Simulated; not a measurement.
# Ti3H: one candidate of a structure search

The task: take a trial cell of Ti3H to zero force and stress.

Program: an electronic-structure code. Level of theory: DFT PBE, scalar-relativistic, plane waves, PAW. These are calculated values, not measurements.

### Step 1. The structure to begin with

Symmetry: Fm-3m, No. 225, cubic system. Conventional cell: a = 5.890 Å, b = 5.890 Å, c = 5.890 Å, α = 90.00°, β = 90.00°, γ = 90.00°. Around Ti (site symmetry -43m) lie 4 Ti at 2.55 Å and 4 H at 2.55 Å. Ti (site symmetry m-3m) has 8 Ti at 2.55 Å as nearest neighbours. Around H (site symmetry m-3m) lie 8 Ti at 2.55 Å.

Structure file:

```
CELL_PARAMETERS angstrom
0.00000 2.94484 2.94484
2.94484 0.00000 2.94484
2.94484 2.94484 0.00000
ATOMIC_POSITIONS crystal
Ti 0.25000 0.25000 0.25000
Ti 0.75000 0.75000 0.75000
Ti 0.50000 0.50000 0.50000
H 0.00000 0.00000 0.00000
```

A structure generator made this guess: species swapped into a database cell of Ta3Re (Fm-3m, No. 225), with Ti on the Ta sites and H on the Re sites. The dimensions are guesses.

### Step 2. Probe: one point on a coarse mesh

File input.yaml:

```yaml
crystal:
  lattice:
    - [0.0, 2.94484493, 2.94484493]
    - [2.94484493, 0.0, 2.94484493]
    - [2.94484493, 2.94484493, 0.0]
  atoms:
    - { symbol: Ti, position: [0.25, 0.25, 0.25] }
    - { symbol: Ti, position: [0.75, 0.75, 0.75] }
    - { symbol: Ti, position: [0.5, 0.5, 0.5] }
    - { symbol: H, position: [0.0, 0.0, 0.0] }
basis:
  ecutwfc: 420
kpoints:
  mp_grid: { grid: [6, 6, 6] }
hamiltonian:
  xc: pbe
scf:
  occupations: { method: gaussian, width: 0.1 }
  lower_state_search: "off"
output:
  forces: true
  stress: true
  eigenvalues: true
```

Command:

```
$ dft run input.yaml --threads 1 --pin off --max-ram 2560MiB --backend cpu --events-out ev --progress --plain --runs-dir out
```

What it wrote (excerpt; [...] marks lines left out):

```text
[...]
SCF converged after 7 iterations
Free energy (F): -7511.514388 eV
[...]
E sigma→0 (E₀):  -7511.496237 eV
Entropy (-TS):   -0.036303 eV (-9.076 meV/atom)
Fermi energy:    13.833236 eV
[...]
--- Forces (eV/Å), atoms counted from 1 ---
  atom   1  Ti     0.00000000     0.00000000    -0.00000000
  atom   2  Ti     0.00000000    -0.00000000     0.00000000
  atom   3  Ti     0.00000000    -0.00000000    -0.00000000
  atom   4  H     -0.00000000     0.00000000    -0.00000000
[...]
--- Stress (GPa, compression-positive) ---
       12.441219      -0.000000      -0.000000
       -0.000000      12.441219       0.000000
        0.000000       0.000000      12.441219
  P = ⅓ Tr σ = 12.4412 GPa (124.412 kbar)
--- Band table (eV; the first three rows and the last of 16) ---
  k-point 0: bands = ["-42.4045", "-42.2065", "-41.5870", "-18.7456", "-18.7456", "-18.7456", "-18.7229", "-18.7229", "-18.7229", "-17.8477", "-17.8477", "-17.8477", "6.4848", "11.8177", "11.8177", "13.0328", "13.0328", "13.0328", "14.1520", "14.1520", "14.1520", "15.9311", "17.4128"]
[...]
```

It took 4 s on 1 thread of Intel Xeon at 2.50GHz (Skylake/Cascade Lake), shared host; peak memory 0.33 GiB.

Read-out: pressure 12.4 GPa, largest force 0.00 eV/Å, gap on this mesh none (metal). A guess like this is first relaxed loosely on the coarse mesh.

### Step 3. Rough relaxation on the coarse mesh

Changes to input.yaml since step 2:

```diff
@@ -23 +23,6 @@
   eigenvalues: true
+relax:
+  adjacent_minimum: "off"
+  f_tol: 0.04
+  max_steps: 70
+  cell: { stress_tol: 0.4 }
```

Command:

```
$ dft run input.yaml --threads 1 --pin off --max-ram 2560MiB --backend cpu --events-out ev --progress --plain --runs-dir out
```

What it wrote:

```text
Warning: RAYON_NUM_THREADS=1 ignored (pool sized by the plan → 1); use --threads N
Engine: dft, x86_64-unknown-linux-gnu
Pseudopotentials: kind: paw
Pseudopotential: Ti, paw, valence charge 12, recommended cutoff 420 eV (normal), Ti.paw
Pseudopotential: H, paw, valence charge 1, recommended cutoff 420 eV (normal), H.paw
Functional definition: PBE
  parameter kappa = 0.804
  parameter beta = 0.06672455060314922
  exchange = pbe_x(kappa = kappa, mu = beta*pi^2/3)
  correlation = pbe_c(beta = beta)
Crystal: 4 atoms, lattice volume = 51.076 Å³
Basis set: ecut = 420 eV, 965 PW (Γ), exchange–correlation on 60×60×60 points (8 copies of the dense FFT grid, shifted against one another)
Bands: 23, of which v1, the nominal top of the filled ones, is band 19 counted from 1 (18 counted from 0)
Symmetry: 48 space group operations
Space group: Fm-3m (ITA 225), of the structure as read, at distance tolerance 3.7e-5 Å
k-points: 16 of 216
Non-local potential: Ti, projectors of the file, l = 0: 3, l = 1: 2, l = 2: 3, l = 3: 1
Non-local potential: H, projectors of the file, l = 0: 2, l = 1: 1
PAW form: soft (Blöchl's): semilocal exchange-correlation on the pseudo side does not see the compensation charge
PAW one-centre angular grid: Ti, 590 points (default); XC on 64 Gauss nodes
PAW one-centre angular grid: H, 110 points (default); XC on 64 Gauss nodes
Initial density: superposition of atomic densities (neutral atoms: chi_scale 0, normalization atom), corrected by the library's trained network
Initial wavefunctions: pseudopotential atomic-orbital guess
Functional: x = pbe(κ = 0.804, μ = 0.2195149727645171), c = pbe(β = 0.06672455060314922)
SCF iter   1: F=—  HF=-7511.542991 eV  |F-HF|=—  |Δ(HF+E_count)|=         —  Δρ=1.82e-2  dr2=2.44e-1  ethr=1.77e-3  ⟨swp⟩=4.0  Hψ=1301  notcnv=0
preconditioner: auto → Kerker (q_TF=auto, 2.586 Å⁻¹)  [metal: Δε(μ)=0.014 eV  Ē_g=2.898 eV  σ=0.100 eV  W_gap=0.08  n_scr=14 (ndim 8)  ℏωp=18.7 eV  f_vac=0.000  D(μ)=7.88/eV (n_scr^D=136)]
SCF iter   2: F=—  HF=-7511.517435 eV  |F-HF|=—  |Δ(HF+E_count)|=   2.56e-2  Δρ=5.30e-3  dr2=1.96e-2  ethr=6.60e-4  ⟨swp⟩=2.0  Hψ=558  notcnv=0
SCF iter   3: F=—  HF=-7511.514653 eV  |F-HF|=—  |Δ(HF+E_count)|=   2.78e-3  Δρ=1.59e-3  dr2=1.64e-3  ethr=5.28e-5  ⟨swp⟩=2.0  Hψ=473  notcnv=0
SCF iter   4: F=—  HF=-7511.514380 eV  |F-HF|=—  |Δ(HF+E_count)|=   2.73e-4  Δρ=3.17e-4  dr2=5.07e-5  ethr=4.43e-6  ⟨swp⟩=2.0  Hψ=457  notcnv=0
SCF iter   5: F=—  HF=-7511.514388 eV  |F-HF|=—  |Δ(HF+E_count)|=   8.47e-6  Δρ=8.35e-5  dr2=3.04e-6  ethr=1.37e-7  ⟨swp⟩=2.1  Hψ=497  notcnv=0
SCF iter   6: F=—  HF=-7511.514388 eV  |F-HF|=—  |Δ(HF+E_count)|=   2.20e-8  Δρ=1.66e-5  dr2=1.05e-7  ethr=8.21e-9  ⟨swp⟩=2.0  Hψ=466  notcnv=0
SCF iter   7: F=-7511.514388 eV  HF=-7511.514388 eV  |F-HF|=1.36e-8  |Δ(HF+E_count)|=   1.66e-8  Δρ=5.57e-6  dr2=2.00e-8  ethr=2.70e-10  ⟨swp⟩=3.9  Hψ=1125  notcnv=0
SCF 1 converged in 7 iterations: F = -7511.514388 eV  dr2 = 2.00e-8
relax step   1: F+E_penalty+E_count = -7511.51438845 eV  Δ(F+E_penalty+E_count) = +0.000e0 eV  max|allowed force component| = 3.238e-17 eV/Å  Δτ_max = 0.0000 Å  P = +12.441 GPa  Ω = 51.076 Å³  (7 SCF iters, dr2 threshold 1.00e-7 eV, accepted)
Crystal: 4 atoms, lattice volume = 56.810 Å³
Basis set: ecut = 420 eV, 1067 PW (Γ), exchange–correlation on 60×60×60 points (8 copies of the dense FFT grid, shifted against one another)
Initial density: handed on by an earlier stage of this run
Initial wavefunctions: those handed on with the density
iter 1 solved again at ethr=7.13e-4 eV; its pass at ethr=3.10e-3 eV (dr2=2.64e-1 eV) is discarded
SCF iter   1: F=—  HF=-7511.770939 eV  |F-HF|=—  |Δ(HF+E_count)|=         —  Δρ=1.53e-2  dr2=2.64e-1  ethr=7.13e-4  ⟨swp⟩=1.0  Hψ=2225  notcnv=0
preconditioner: auto → Kerker (q_TF=auto, 2.540 Å⁻¹)  [metal: Δε(μ)=0.018 eV  Ē_g=2.685 eV  σ=0.100 eV  W_gap=0.10  n_scr=14 (ndim 8)  ℏωp=17.8 eV  f_vac=0.000  D(μ)=9.40/eV (n_scr^D=168)]
SCF iter   2: F=—  HF=-7511.750493 eV  |F-HF|=—  |Δ(HF+E_count)|=   2.04e-2  Δρ=4.70e-3  dr2=3.11e-2  ethr=7.13e-4  ⟨swp⟩=1.9  Hψ=450  notcnv=0
SCF iter   3: F=—  HF=-7511.746613 eV  |F-HF|=—  |Δ(HF+E_count)|=   3.88e-3  Δρ=1.43e-3  dr2=2.42e-3  ethr=8.39e-5  ⟨swp⟩=2.0  Hψ=458  notcnv=0
SCF iter   4: F=—  HF=-7511.746057 eV  |F-HF|=—  |Δ(HF+E_count)|=   5.56e-4  Δρ=4.61e-4  dr2=1.62e-4  ethr=6.53e-6  ⟨swp⟩=2.0  Hψ=430  notcnv=0
SCF iter   5: F=—  HF=-7511.746026 eV  |F-HF|=—  |Δ(HF+E_count)|=   3.12e-5  Δρ=1.57e-4  dr2=1.09e-5  ethr=4.38e-7  ⟨swp⟩=2.0  Hψ=470  notcnv=0
SCF iter   6: F=-7511.746026 eV  HF=-7511.746026 eV  |F-HF|=5.94e-8  |Δ(HF+E_count)|=   3.17e-7  Δρ=2.20e-5  dr2=1.97e-7  ethr=1.08e-9  ⟨swp⟩=4.5  Hψ=1859  notcnv=0
SCF 2 converged in 6 iterations: F = -7511.746026 eV  dr2 = 1.97e-7
relax step   2: F+E_penalty+E_count = -7511.74602591 eV  Δ(F+E_penalty+E_count) = -2.316e-1 eV  max|allowed force component| = 2.544e-16 eV/Å  Δτ_max = 0.0000 Å  P = +1.317 GPa  Ω = 56.810 Å³  energy of the carried Pulay correction = -1.665e-3 eV  (6 SCF iters, dr2 threshold 4.00e-7 eV, accepted)
Crystal: 4 atoms, lattice volume = 57.575 Å³
Basis set: ecut = 420 eV, 1139 PW (Γ), exchange–correlation on 60×60×60 points (8 copies of the dense FFT grid, shifted against one another)
iter 1 solved again at ethr=1.01e-5 eV; its pass at ethr=3.10e-3 eV (dr2=3.75e-3 eV) is discarded
SCF iter   1: F=—  HF=-7511.749611 eV  |F-HF|=—  |Δ(HF+E_count)|=         —  Δρ=1.80e-3  dr2=3.69e-3  ethr=1.01e-5  ⟨swp⟩=1.6  Hψ=2056  notcnv=0
preconditioner: auto → Kerker (q_TF=auto, 2.534 Å⁻¹)  [metal: Δε(μ)=0.041 eV  Ē_g=2.661 eV  σ=0.100 eV  W_gap=0.23  n_scr=14 (ndim 8)  ℏωp=17.6 eV  f_vac=0.000  D(μ)=9.30/eV (n_scr^D=168)]
SCF iter   2: F=—  HF=-7511.749340 eV  |F-HF|=—  |Δ(HF+E_count)|=   2.72e-4  Δρ=5.41e-4  dr2=4.23e-4  ethr=9.98e-6  ⟨swp⟩=1.9  Hψ=398  notcnv=0
SCF iter   3: F=—  HF=-7511.749288 eV  |F-HF|=—  |Δ(HF+E_count)|=   5.19e-5  Δρ=1.61e-4  dr2=3.35e-5  ethr=1.14e-6  ⟨swp⟩=1.9  Hψ=454  notcnv=0
SCF iter   4: F=—  HF=-7511.749273 eV  |F-HF|=—  |Δ(HF+E_count)|=   1.50e-5  Δρ=5.17e-5  dr2=1.76e-6  ethr=9.04e-8  ⟨swp⟩=1.9  Hψ=429  notcnv=0
iter 5 did not close the SCF: its close was put off for the readings that it lacked (scf_convergence_deferred on its scf_iter line)
SCF iter   5: F=-7511.749272 eV  HF=-7511.749272 eV  |F-HF|=8.95e-8  |Δ(HF+E_count)|=   9.09e-8  Δρ=1.71e-5  dr2=1.52e-7  ethr=4.75e-9  ⟨swp⟩=2.0  Hψ=473  notcnv=0
SCF iter   6: F=-7511.749272 eV  HF=-7511.749272 eV  |F-HF|=2.86e-10  |Δ(HF+E_count)|=   9.32e-9  Δρ=2.59e-6  dr2=2.44e-9  ethr=4.11e-10  ⟨swp⟩=2.0  Hψ=1379  notcnv=0
SCF 3 converged in 6 iterations: F = -7511.749272 eV  dr2 = 2.44e-9
relax step   3: F+E_penalty+E_count = -7511.74927245 eV  Δ(F+E_penalty+E_count) = -3.247e-3 eV  max|allowed force component| = 2.567e-16 eV/Å  Δτ_max = 0.0000 Å  P = +0.141 GPa  Ω = 57.575 Å³  energy of the carried Pulay correction = -1.874e-3 eV  (6 SCF iters, dr2 threshold 4.00e-7 eV, accepted)
Initial wavefunctions: pseudopotential atomic-orbital guess (no wavefunctions were taken with the density)
iter 1 solved again at ethr=7.81e-8 eV; its pass at ethr=3.10e-3 eV (dr2=2.89e-5 eV) is discarded
SCF iter   1: F=—  HF=-7511.751242 eV  |F-HF|=—  |Δ(HF+E_count)|=         —  Δρ=5.10e-4  dr2=4.76e-6  ethr=7.81e-8  ⟨swp⟩=3.0  Hψ=2202  notcnv=0
preconditioner: auto → Kerker (q_TF=auto, 2.534 Å⁻¹)  [metal: Δε(μ)=0.039 eV  Ē_g=2.660 eV  σ=0.100 eV  W_gap=0.21  n_scr=14 (ndim 8)  ℏωp=17.6 eV  f_vac=0.000  D(μ)=9.27/eV (n_scr^D=168)]
SCF iter   2: F=—  HF=-7511.751532 eV  |F-HF|=—  |Δ(HF+E_count)|=   2.91e-4  Δρ=2.61e-4  dr2=1.45e-6  ethr=1.29e-8  ⟨swp⟩=2.0  Hψ=390  notcnv=0
SCF iter   3: F=—  HF=-7511.751637 eV  |F-HF|=—  |Δ(HF+E_count)|=   1.04e-4  Δρ=6.58e-6  dr2=2.37e-8  ethr=3.93e-9  ⟨swp⟩=2.0  Hψ=428  notcnv=0
iter 4 did not close the SCF: its close was put off for the readings that it lacked (scf_convergence_deferred on its scf_iter line)
SCF iter   4: F=-7511.751637 eV  HF=-7511.751637 eV  |F-HF|=3.24e-9  |Δ(HF+E_count)|=   2.65e-9  Δρ=2.06e-6  dr2=1.51e-9  ethr=6.42e-11  ⟨swp⟩=2.9  Hψ=638  notcnv=0
iter 5 did not close the SCF: its close was put off for the readings that it lacked (scf_convergence_deferred on its scf_iter line)
SCF iter   5: F=-7511.751637 eV  HF=-7511.751637 eV  |F-HF|=2.27e-11  |Δ(HF+E_count)|=   3.73e-9  Δρ=6.59e-7  dr2=2.47e-10  ethr=4.09e-12  ⟨swp⟩=2.0  Hψ=477  notcnv=0
SCF iter   6: F=-7511.751637 eV  HF=-7511.751637 eV  |F-HF|=1.82e-12  |Δ(HF+E_count)|=  9.19e-11  Δρ=1.67e-7  dr2=1.76e-11  ethr=1.00e-12  ⟨swp⟩=2.0  Hψ=903  notcnv=0
SCF 4 converged in 6 iterations: F = -7511.751637 eV  dr2 = 1.76e-11
relax step   4: F+E_penalty+E_count = -7511.75163668 eV  Δ(F+E_penalty+E_count) = -2.364e-3 eV  max|allowed force component| = 2.082e-16 eV/Å  Δτ_max = 0.0000 Å  P = +0.202 GPa  Ω = 57.575 Å³  stress off target by 2.02e-1 GPa  SCF on the basis re-selected at this cell (its energy is not comparable with the rows above)  (6 SCF iters)
basis re-selected at this cell: Δ(F+E_penalty+E_count) = -2.364e-3 eV, ΔP = +0.061 GPa vs the last step (what re-selecting the basis moved, of the pressure what is left beyond the Pulay correction that the steps carried, after the strain that the cell walked since its last selection, with what the two solves' SCF thresholds leave and, on support functions, any second-order correction that the steps lacked; it is no measure of the basis error at this ecutwfc). This SCF's stress stands 2.02e-1 GPa from its target on what of the cell is left free (relax.cell.stress_tol is 4.00e-1 GPa) and its largest allowed force component is 2.08e-16 eV/Å (relax.f_tol is 4.00e-2 eV/Å): within both
SCF converged after 6 iterations
Free energy (F): -7511.751637 eV
Harris-Foulkes:  -7511.751637 eV  (|F-HF|=1.82e-12)
Internal energy: -7511.705305 eV  (E = F + TS)
E sigma→0 (E₀):  -7511.728471 eV
Entropy (-TS):   -0.046332 eV (-11.583 meV/atom)
Fermi energy:    12.028514 eV
--- Per-component energies (eV) ---
  E_band       = -499.751589
  E_kinetic    = 835.220921
  E_local      = -2753.487477  (includes V_loc(G=0)·N_el)
  E_nonlocal   = 31.582199
  E_hartree    = 1141.394369
  E_xc         = -300.443311
  E_vxc        = -376.318661  (∫ρ·V_xc dr)
  E_paw        = -3146.958049  (= ΣΔE_a)
  E_vpaw       = -519.536883  (= ΣTr[D̂ρ^β])
  E_aug_tail   = -0.000497  (compensation charges beyond the density's cutoff)
  E_ewald      = -3319.013460
  E_smearing   = -0.046332  (= −TS)
  E_closure    = 0.000000  (closes the sum)
  Σ components = -7511.751637   (vs F -7511.751637, Δ=0.00e0)
--- Forces (eV/Å), atoms counted from 1 ---
  atom   1  Ti    -0.00000000     0.00000000     0.00000000
  atom   2  Ti     0.00000000    -0.00000000    -0.00000000
  atom   3  Ti     0.00000000     0.00000000     0.00000000
  atom   4  H     -0.00000000     0.00000000     0.00000000
  max |Σ_I F_I| component: 5.55e-17 eV/Å
--- Stress (GPa, compression-positive) ---
        0.201983       0.000000       0.000000
        0.000000       0.201983       0.000000
        0.000000       0.000000       0.201983
  P = ⅓ Tr σ = 0.2020 GPa (2.020 kbar)
--- Band table (eV; the first three rows and the last of 16) ---
  k-point 0: bands = ["-44.4322", "-44.3240", "-43.7448", "-20.7560", "-20.7560", "-20.7560", "-20.7185", "-20.7185", "-20.7185", "-20.0143", "-20.0143", "-20.0143", "5.0787", "10.3456", "10.3456", "11.3189", "11.3189", "11.3189", "12.2339", "12.2339", "12.2339", "13.5956", "15.1319"]
  k-point 1: bands = ["-44.4207", "-44.3284", "-43.7522", "-20.8230", "-20.7904", "-20.7904", "-20.6938", "-20.6938", "-20.6377", "-20.0316", "-20.0045", "-20.0045", "5.4206", "10.4649", "10.4649", "10.7264", "11.4832", "11.4832", "12.1352", "12.1874", "12.1874", "14.1400", "14.6752"]
  k-point 2: bands = ["-44.3933", "-44.3413", "-43.7677", "-20.8303", "-20.8294", "-20.8294", "-20.6741", "-20.6741", "-20.6256", "-20.0435", "-19.9853", "-19.9853", "6.2956", "9.8105", "10.7986", "10.7986", "11.7000", "11.7000", "11.7285", "12.2337", "12.2337", "13.8117", "13.8839"]
  k-point 15: bands = ["-44.3635", "-44.3519", "-43.7877", "-20.9958", "-20.8999", "-20.7936", "-20.6958", "-20.5513", "-20.5402", "-20.0788", "-19.9785", "-19.9455", "7.1910", "9.8660", "10.1530", "10.5626", "11.7626", "12.0323", "12.4606", "12.5853", "12.8144", "13.2602", "13.3229"]
--- Relaxed structure (3 steps of the walk, 3 accepted, 1 SCFs on fresh bases) ---
  F+E_penalty+E_count = -7511.75163668 eV   max|allowed force component| = 2.082e-16 eV/Å   (the final SCF, on the basis selected at the relaxed cell)
  cell:  # Å, volume = 57.5749 Å³
    - [8.21628740304414e-34, 3.0647930849583767, 3.0647930849583767]
    - [3.0647930849583767, -7.006136545231427e-35, 3.0647930849583767]
    - [3.0647930849583767, 3.0647930849583767, -4.203681927138861e-34]
  atoms:
    - { symbol: Ti, position: [0.24999999999999997, 0.24999999999999997, 0.24999999999999997] }
    - { symbol: Ti, position: [0.7499999999999998, 0.7499999999999998, 0.7499999999999998] }
    - { symbol: Ti, position: [0.49999999999999994, 0.49999999999999994, 0.49999999999999994] }
    - { symbol: H, position: [-8.515631014072489e-34, 8.467943480393681e-34, 5.116191113254751e-34] }
```

Wall time 16 s (1 thread of Intel Xeon at 2.50GHz (Skylake/Cascade Lake), shared host); peak memory 0.35 GiB.

Relaxation path:

| step | energy from step 1 (eV/cell) | largest force component (eV/Å) | pressure (GPa) | volume (Å³) |
| --- | --- | --- | --- | --- |
| 1 | 0.0000 | 0.0000 | 12.44 | 51.08 |
| 2 | -0.2316 | 0.0000 | 1.32 | 56.81 |
| 3 | -0.2349 | 0.0000 | 0.14 | 57.57 |
| 4 | -0.2372 | 0.0000 | 0.20 | 57.57 |

Step 1 is the start. Step 4 repeats the geometry before it on a plane-wave basis chosen anew for that cell, so its energy need not be comparable with the rows above.

Lengths and angles in the start's conventional setting:

|  | before | after | change |
| --- | --- | --- | --- |
| a (Å) | 5.890 | 6.130 | +4.1 % |
| b (Å) | 5.890 | 6.130 | +4.1 % |
| c (Å) | 5.890 | 6.130 | +4.1 % |
| volume (Å³/atom) | 12.77 | 14.39 | +12.7 % |
| shortest distance (Å) | 2.550 | 2.654 | +4.1 % |
| space group (0.01 Å) | Fm-3m | Fm-3m | same |

The run keeps the 48 symmetry operations of the start, so it could not have lowered the symmetry.

### Step 4. Spin check on a coarse mesh

File input.yaml:

```yaml
crystal:
  lattice:
    - [0.0, 3.064793085, 3.064793085]
    - [3.064793085, 0.0, 3.064793085]
    - [3.064793085, 3.064793085, 0.0]
  atoms:
    - { symbol: Ti, position: [0.25, 0.25, 0.25], spin: 1.0 }
    - { symbol: Ti, position: [0.75, 0.75, 0.75], spin: 1.0 }
    - { symbol: Ti, position: [0.5, 0.5, 0.5], spin: 1.0 }
    - { symbol: H, position: [0.0, 0.0, 0.0] }
basis:
  ecutwfc: 420
kpoints:
  mp_grid: { grid: [6, 6, 6] }
hamiltonian:
  xc: pbe
scf:
  occupations: { method: gaussian, width: 0.1 }
  lower_state_search: "off"
output:
  forces: true
  stress: true
  eigenvalues: true
  populations: true
magnetization:
  spin_polarized: true
```

Command:

```
$ dft run input.yaml --threads 1 --pin off --max-ram 2560MiB --backend cpu --events-out ev --progress --plain --runs-dir out
```

What it wrote (excerpt; [...] marks lines left out):

```text
[...]
SCF converged after 17 iterations
Magnetization: 1.5163 μB (19.2582 up, 17.7418 down)
Absolute magnetization: 1.5426 μB (∫|ρ↑−ρ↓|, with the PAW one-centre terms)
Spin contamination: 0.0372 ħ² per cell (⟨S²⟩ above its minimum at these occupations)
Per-site moments (μB) at R_I (Å): [(0.21657047101435029, 1.0948528259430632), (0.21657047101435015, 1.0948528259430632), (0.733119248736887, 1.0948528259430632), (-0.002488620642203777, 1.0948528259430632)]
Free energy (F): -7511.784117 eV
[...]
E sigma→0 (E₀):  -7511.772437 eV
Entropy (-TS):   -0.023360 eV (-5.840 meV/atom)
Fermi energy:    12.076433 eV
[...]
--- Forces (eV/Å), atoms counted from 1 ---
  atom   1  Ti     0.00000000    -0.00000000     0.00000000
  atom   2  Ti    -0.00000000    -0.00000000    -0.00000000
  atom   3  Ti     0.00000000    -0.00000000     0.00000000
  atom   4  H     -0.00000000     0.00000000     0.00000000
[...]
--- Stress (GPa, compression-positive) ---
        1.234472      -0.000000       0.000000
       -0.000000       1.234472      -0.000000
        0.000000      -0.000000       1.234472
  P = ⅓ Tr σ = 1.2345 GPa (12.345 kbar)
--- Band table (eV; the first three rows and the last of 32) ---
  k-point 0 ↑: bands = ["-44.5772", "-44.4555", "-44.0321", "-20.8964", "-20.8964", "-20.8964", "-20.8854", "-20.8854", "-20.8854", "-20.2725", "-20.2725", "-20.2725", "4.9994", "10.2463", "10.2463", "11.1579", "11.1579", "11.1579", "11.8975", "11.8975", "11.8975", "13.5158", "14.9645", "14.9645"]
[...]
--- Löwdin populations: 4 sites ---
  site symbol       q [e]    m [muB]
     0     Ti     11.7944     0.2655
     1     Ti     11.7944     0.2655
     2     Ti     12.0866     0.9574
     3      H      1.0823    -0.0054
  spilling = 0.006552 (of n_electrons = 37.000000)
```

Wall time 14 s (1 thread of Intel Xeon at 2.50GHz (Skylake/Cascade Lake), shared host); peak memory 0.35 GiB.

By site:

```csv
atom,moment in the atom's sphere (μB),Löwdin electrons
Ti1,0.22,11.79
Ti2,0.22,11.79
Ti3,0.73,12.09
H4,0.00,1.08
```

The Löwdin counts miss 0.24 of the 37 electrons, which the atomic orbitals do not span, so they are no charges.

The same cell is solved with trial moments on Ti. The largest site moment that stays is 0.73 μB and the cell's total 1.52 μB. The workflow keeps spin only above 0.25 μB on a site, so spin is kept from here on.

[end of part 1 of 2]
